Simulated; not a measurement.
# Si3H8O2: a spread of methods and bases, part 2 of 2

Gaussian basis; the settings change from run to run. Earlier steps stand in the parts before.

### 9 revPBE/aug-pcseg-2

This run has charge +1, multiplicity 2, D3(BJ) with three-body dispersion, relativity set to none.

File in.yaml:

```yaml
crystal:
  periodic: [false, false, false]
  atoms:
    - {symbol: O, position_ang: [-1.834547, 1.566366, 0.607842]}
    - {symbol: Si, position_ang: [-0.493975, 1.117189, -0.227415]}
    - {symbol: Si, position_ang: [-0.935664, -0.750801, -1.586878]}
    - {symbol: O, position_ang: [0.739177, 0.759111, 0.784792]}
    - {symbol: Si, position_ang: [1.785365, -0.356462, 1.360577]}
    - {symbol: H, position_ang: [-2.301734, 0.898792, 1.111892]}
    - {symbol: H, position_ang: [-0.122221, 2.324518, -1.000019]}
    - {symbol: H, position_ang: [-1.478309, -1.866083, -0.759230]}
    - {symbol: H, position_ang: [-1.944804, -0.408447, -2.625665]}
    - {symbol: H, position_ang: [0.300690, -1.230715, -2.262984]}
    - {symbol: H, position_ang: [1.521580, -1.675379, 0.723482]}
    - {symbol: H, position_ang: [1.609591, -0.478652, 2.829151]}
    - {symbol: H, position_ang: [3.175151, 0.065763, 1.059156]}
basis:
  gaussian: {orbitals: aug-pcseg-2}
total_charge: 1
magnetization: {spin_polarized: true, initial_magnetization: 1}
hamiltonian: {xc: {name: revPBE}, dispersion: d3bjatm, pseudopotentials: {relativity: none}}
output: {forces: true}
```

Started as:

```sh
> dft run in.yaml --threads 2 --pin off --events-out ev --progress --plain --max-ram 32768MiB --backend cuda --devices 0, --max-vram 18GiB
```

What it wrote, shortened:

```text
Functional definition: revPBE
  name "revPBE"
  cite "Zhang & Yang, Phys. Rev. Lett. 80, 890 (1998) doi:10.1103/PhysRevLett.80.890"
  cite "Perdew, Burke & Ernzerhof, Phys. Rev. Lett. 77, 3865 (1996) doi:10.1103/PhysRevLett.77.3865"
[...]
1884 factors; their error is unknown
[...]
mean field -27848.01737583 eV, -1023.3957624978 hartree, gradient 6.2e-6 eV, S^2 0.752222; 6 other end points of the search recorded, 0 dependent functions left out
[...]
reference -27848.01746238 eV, -1023.3957656783 hartree; 33, 32 occupied and 393, 394 virtual orbitals, 1884 factors
Total energy: -27848.74034987 eV, -1023.4223313035 hartree
Atom 0 at    -1.834547     1.566366     0.607842 Å, force     0.144772    -0.186916    -0.888425 eV/Å
Atom 1 at    -0.493975     1.117189    -0.227415 Å, force     0.175925     1.757330     1.490456 eV/Å
[...]
Atom 3 at     0.739177     0.759111     0.784792 Å, force    -0.974719     0.253210    -1.093192 eV/Å
Atom 4 at     1.785365    -0.356462     1.360577 Å, force     1.364704    -0.922615     1.404794 eV/Å
Atom 5 at    -2.301734     0.898792     1.111892 Å, force    -0.489506    -0.265392     0.660752 eV/Å
Atom 6 at    -0.122221     2.324518    -1.000019 Å, force     0.136616     0.031658    -0.462326 eV/Å
Atom 7 at    -1.478309    -1.866083    -0.759230 Å, force     0.024418     0.225382     0.488628 eV/Å
Atom 8 at    -1.944804    -0.408447    -2.625665 Å, force    -0.065669     0.445494     0.113440 eV/Å
Atom 9 at     0.300690    -1.230715    -2.262984 Å, force     0.388292     0.345744     0.200754 eV/Å
Atom 10 at     1.521580    -1.675379     0.723482 Å, force    -0.148882    -0.132415    -0.309672 eV/Å
Atom 11 at     1.609591    -0.478652     2.829151 Å, force    -0.136688     0.029974     0.004654 eV/Å
Atom 12 at     3.175151     0.065763     1.059156 Å, force     0.138110     0.113768    -0.247832 eV/Å
Dipole moment:    -0.161733    -0.347224    -0.268924 e Å
```

It took 18 s on 1 × H100 (card shared with other runs) with 2 threads, shared host; peak host memory 1 GiB.

Largest force 2.311 eV/Å, ⟨S²⟩ 0.752.

### 10 RPA/def2-TZVPP

Options: coordinates scaled by 0.92, correlated electrons set to outside_noble_gas, the search for lower states set to off.

File in.yaml:

```yaml
crystal:
  periodic: [false, false, false]
  atoms:
    - {symbol: O, position_ang: [-1.687783, 1.441057, 0.559214]}
    - {symbol: Si, position_ang: [-0.454457, 1.027814, -0.209222]}
    - {symbol: Si, position_ang: [-0.860811, -0.690737, -1.459928]}
    - {symbol: O, position_ang: [0.680043, 0.698382, 0.722008]}
    - {symbol: Si, position_ang: [1.642536, -0.327945, 1.251731]}
    - {symbol: H, position_ang: [-2.117595, 0.826888, 1.022941]}
    - {symbol: H, position_ang: [-0.112443, 2.138556, -0.920017]}
    - {symbol: H, position_ang: [-1.360045, -1.716796, -0.698492]}
    - {symbol: H, position_ang: [-1.789220, -0.375771, -2.415612]}
    - {symbol: H, position_ang: [0.276635, -1.132258, -2.081946]}
    - {symbol: H, position_ang: [1.399854, -1.541349, 0.665604]}
    - {symbol: H, position_ang: [1.480824, -0.440360, 2.602819]}
    - {symbol: H, position_ang: [2.921139, 0.060502, 0.974424]}
basis:
  gaussian: {orbitals: def2-TZVPP}
hamiltonian: {xc: {name: HF}}
correlation: {method: rpa, electrons: outside_noble_gas}
scf: {lower_state_search: off}
```

Started as:

```sh
> dft run in.yaml --threads 2 --pin off --events-out ev --progress --plain --max-ram 32768MiB --backend cpu
```

What it wrote, shortened:

```text
Functional definition: HF
  name "HF"
  cite "Fock, Z. Phys. 61, 126 (1930) doi:10.1007/BF01340294"
  parent pbe
[...]
1716 factors; integrals over basis functions are off by at most 1.3e-3 eV
[...]
mean field -27792.04648614 eV, -1021.3388702399 hartree, gradient 6.6e-6 eV, S^2 0.000000; 0 other end points of the search recorded, 0 dependent functions left out
17 core orbitals not correlated: weight in the atoms' cores, before any rotation towards them, 1.000 or more for the frozen orbitals, at most 0.000 for the correlated occupied ones
reference -27792.04648614 eV, -1021.3388702399 hartree; 16, 16 occupied and 267, 267 virtual orbitals, 1716 factors
Total energy: -27820.78106968 eV, -1022.3948467080 hartree
Checks for a lower state left out: stability, starts, cluster_reference, orbital_swaps, neighbouring_geometries, increment
```

Wall time 13 s (2 threads, shared host); peak memory 0.89 GiB.

### 11 The runs in one table

```
             level  charge  multiplicity               geometry  functions  energy (eV)   time
     revPBE0/6-31G       0             1                relaxed         73   -27847.707  3.5 s
revPBE0/def2-mTZVP       0             1  relaxed, point charge        138   -27856.371    4 s
    wB97M-V/6-31G*       0             1                relaxed        103   -27855.188   10 s
  PBE0/aug-cc-pVDZ       0             1   shaken, point charge        199   -27840.356  8.5 s
  BHLYP/def2-TZVPP       0             1                 shaken        300   -27861.248   17 s
   PBE0/cc-pVTZ-DK       1             2                relaxed        274   -27891.648   36 s
   revPBE/def2-SVP       0             1                relaxed        122   -27843.641  1.5 s
revPBE/aug-pcseg-2       1             2                relaxed        426   -27848.740   18 s
    RPA/def2-TZVPP       0             1                 scaled        300   -27820.781   13 s
```

### 12 Results

The summary covers parts 1 to 2.

| quantity | value |
| --- | --- |
| runs | 9 |
| quickest | revPBE/def2-SVP, 1.5 s |
| slowest | PBE0/cc-pVTZ-DK, 36 s |
| spread of total energies, same state and geometry | 11.5 eV |
| dipole, same state and geometry | 1.55 to 2.36 D |

What this shows: PBE0/cc-pVTZ-DK took 24 times as long as revPBE/def2-SVP. The jobs differ in tasks and options as well as level. The totals spread over 12 eV; they can't be compared across methods or bases. At the PBE0-D4/def2-TZVP geometry and in the same state, runs without warnings or point charges leave forces up to 2.70 eV/Å (revPBE0/6-31G), against 3.5 eV/Å where the atoms were moved.

Hardware used for the timed runs behind this: 2 threads (processor not recorded), plus one NVIDIA H100 GPU for one of the runs. Some GPUs were shared with other jobs. The program was a development build.
